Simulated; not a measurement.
# TiC+ (quartet): trial inputs and their diagnosis

4 inputs are run for TiC+ (quartet) as typed; the log has to tell whether the result can be used and what must change.

Method: the settings change from run to run; program: unnamed code, Gaussian basis.

10 further runs of the same task are left out: 4 for a known fault of the program, 2 that didn't finish, 4 set aside as unsound or not needed.

### 1 The system

The geometry is a PBE0/def2-TZVP stationary point (not a proven minimum) of the parent state, kept for this charge and spin.

2 atoms, charge 1, spin multiplicity 4.

Atoms are counted from 1 here; the program's logs count them from 0.

Bond lengths: Ti1–C2 2.000 Å.

### 2 Try 1

in.yaml

```yaml
crystal:
  periodic: [false, false, false]
  atoms:
    - {symbol: Ti, position_ang: [0.000000, 0.000000, 0.000000]}
    - {symbol: C, position_ang: [0.000000, 0.000000, 2.000400]}
basis:
  gaussian: {orbitals: def2-SVP}
total_charge: 1
magnetization: {spin_polarized: false, initial_magnetization: 3}
correlation: {active_space: {window: {electrons: 5, orbitals: 5}, states: [{multiplicity: 4, irrep: 12, weights: [1]}]}}
accuracy: high
scf: {lower_state_search: light}
```

The run is started by

```console
> dft run in.yaml --threads 1 --pin off --events-out ev --progress --plain --max-ram 2393MiB
```

The log of the run:

```text
Functional definition: HF
  name "HF"
  cite "Fock, Z. Phys. 61, 126 (1930) doi:10.1007/BF01340294"
  parent pbe
  exchange = exact_x
  correlation = 0
952 factors; integrals over basis functions are off by at most 3.9e-9 eV
mean field evaluation 1: about -24085.9697 eV, gradient 4.6e1 eV
mean field evaluation 2: about -24086.0369 eV, gradient 4.6e1 eV
mean field evaluation 4: about -24098.1840 eV, gradient 8.4e0 eV
mean field evaluation 8: about -24099.1135 eV, gradient 2.9e0 eV
mean field evaluation 16: about -24100.3538 eV, gradient 1.0e0 eV
mean field evaluation 32: about -24094.7545 eV, gradient 2.5e1 eV
mean field evaluation 64: about -24100.3379 eV, gradient 2.4e-2 eV
mean field evaluation 96: about -24101.0224 eV, gradient 2.7e-4 eV
mean field evaluation 128: about -24100.3873 eV, gradient 1.1e0 eV
mean field evaluation 160: about -24098.3600 eV, gradient 2.7e1 eV
mean field evaluation 192: about -24100.4415 eV, gradient 9.9e0 eV
mean field evaluation 224: about -24100.9536 eV, gradient 2.1e-1 eV
mean field evaluation 256: about -24100.9644 eV, gradient 7.9e-6 eV
mean field evaluation 288: about -24098.4622 eV, gradient 2.0e1 eV
mean field evaluation 320: about -24099.8895 eV, gradient 1.1e0 eV
mean field evaluation 352: about -24100.0851 eV, gradient 1.9e0 eV
mean field evaluation 384: about -24021.7635 eV, gradient 1.2e2 eV
mean field evaluation 416: about -24098.9096 eV, gradient 1.4e0 eV
mean field -24101.30138375 eV, -885.7064894038 hartree, gradient 6.8e-8 eV, S^2 3.750000; 23 other end points of the search recorded, 0 dependent functions left out
reference -24101.30138375 eV, -885.7064894038 hartree; 15, 12 occupied and 30, 33 virtual orbitals, 952 factors
Error: the irrep 12 is not accepted for these orbitals, which take A1, B1, B2, A2, or 1 to 4
```

Run time: 7 s. Hardware: 1 thread of Arm Neoverse V1, shared host.

**Diagnosis.** The run stopped with an error. The symmetry label isn't in the molecule's group. To mend it, name an irrep that the log lists.

### 3 Try 2

in.yaml

```yaml
crystal:
  periodic: [false, false, false]
  atoms:
    - {symbol: Ti, position_ang: [0.000000, 0.000000, 0.000000]}
    - {symbol: C, position_ang: [0.000000, 0.000000, 2.000400]}
basis:
  gaussian: {orbitals: STO-3G}
total_charge: 1
magnetization: {spin_polarized: false, initial_magnetization: 3}
correlation: {method: fci, electrons: outside_noble_gas}
scf: {max_iter: 3}
```

Same command.

The log of the run:

```text
Error: invalid value for `basis.gaussian`: such a run doesn't read scf.max_iter; remove what it names
```

Run time: 0.03 s. Hardware: 1 thread of Arm Neoverse V1, shared host.

What is wrong: The run was refused. The input holds a key that the program doesn't read here. Fix: remove it or spell it as the reference does.

### 4 Try 3

in.yaml

```yaml
crystal:
  periodic: [false, false, false]
  atoms:
    - {symbol: Ti, position_ang: [0.000000, 0.000000, 0.000000]}
    - {symbol: C, position_ang: [0.000000, 0.000000, 2.000400]}
basis:
  gaussian: {orbitals: def2-SVP}
total_charge: 1
magnetization: {spin_polarized: false, initial_magnetization: 3}
correlation: {method: sc_nevpt2, electrons: valence, active_space: {window: {electrons: 5, orbitals: 5}, states: [{multiplicity: 4, irrep: E1u, weights: [1]}]}}
```

The command is unchanged.

The log of the run:

```text
Functional definition: HF
  name "HF"
  cite "Fock, Z. Phys. 61, 126 (1930) doi:10.1007/BF01340294"
  parent pbe
  exchange = exact_x
  correlation = 0
861 factors; integrals over basis functions are off by at most 1.1e-7 eV
mean field evaluation 1: about -24085.9861 eV, gradient 4.6e1 eV
mean field evaluation 2: about -24086.0424 eV, gradient 4.6e1 eV
mean field evaluation 4: about -24098.1838 eV, gradient 8.4e0 eV
mean field evaluation 8: about -24099.1127 eV, gradient 2.8e0 eV
mean field evaluation 16: about -24100.3535 eV, gradient 1.0e0 eV
mean field evaluation 32: about -24098.3591 eV, gradient 2.7e1 eV
mean field evaluation 64: about -24093.8645 eV, gradient 2.5e1 eV
mean field evaluation 96: about -24100.3430 eV, gradient 4.0e-1 eV
mean field evaluation 128: about -24100.3494 eV, gradient 6.9e-1 eV
mean field evaluation 160: about -24101.1153 eV, gradient 1.1e0 eV
mean field evaluation 192: about -24099.8516 eV, gradient 4.6e0 eV
mean field evaluation 224: about -24100.9643 eV, gradient 1.1e-1 eV
mean field evaluation 256: about -24098.4653 eV, gradient 2.0e1 eV
mean field evaluation 288: about -24099.8692 eV, gradient 1.0e0 eV
mean field evaluation 320: about -24099.9048 eV, gradient 1.8e-2 eV
mean field evaluation 352: about -24100.3380 eV, gradient 3.4e-4 eV
mean field evaluation 384: about -24098.8919 eV, gradient 1.3e0 eV
mean field -24101.30138371 eV, -885.7064894026 hartree, gradient 5.1e-6 eV, S^2 3.750000; 22 other end points of the search recorded, 0 dependent functions left out
reference -24101.30138371 eV, -885.7064894026 hartree; 15, 12 occupied and 30, 33 virtual orbitals, 861 factors
Error: the irrep E1u is not accepted for these orbitals, which take A1, B1, B2, A2, or 1 to 4
```

It took 6 s on 1 thread of Arm Neoverse V1, shared host.

Diagnosis: The run stopped with an error. The symmetry label isn't in the molecule's group. Fix: name an irrep that the log lists.

### 5 Try 4

in.yaml

```yaml
crystal:
  periodic: [false, false, false]
  atoms:
    - {symbol: Ti, position_ang: [0.000000, 0.000000, 0.000000]}
    - {symbol: C, position_ang: [0.000000, 0.000000, 2.000400]}
basis:
  gaussian: {orbitals: def2-SVP}
total_charge: 1
correlation: {method: sc_nevpt2, electrons: valence, active_space: {window: {electrons: 5, orbitals: 5}}}
magnetization: {spin_polarized: true, initial_magnetization: 3}
```

Launched as before.

The log of the run:

```text
Error: invalid value for `correlation.active_space`: it starts from restricted Hartree–Fock orbitals; set hamiltonian.xc: hf without magnetization.spin_polarized
```

Run time: 0.03 s. Hardware: 1 thread of Arm Neoverse V1, shared host.

Diagnosis: The run was refused. An active space is asked on unrestricted orbitals. To mend it, drop spin_polarized: true.

### 6 Summary

| try | level | ended | cause | time |
| --- | --- | --- | --- | --- |
| 1 | CASSCF(5,5)/def2-SVP | stopped by an error | the symmetry label isn't in the molecule's group | 7 s |
| 2 | FCI/STO-3G | refused | the input holds a key that the program doesn't read here | 0.03 s |
| 3 | NEVPT2(5,5)/def2-SVP | stopped by an error | the symmetry label isn't in the molecule's group | 6 s |
| 4 | NEVPT2(5,5)/def2-SVP | refused | an active space is asked on unrestricted orbitals | 0.03 s |

2 stopped by an error, 2 refused.
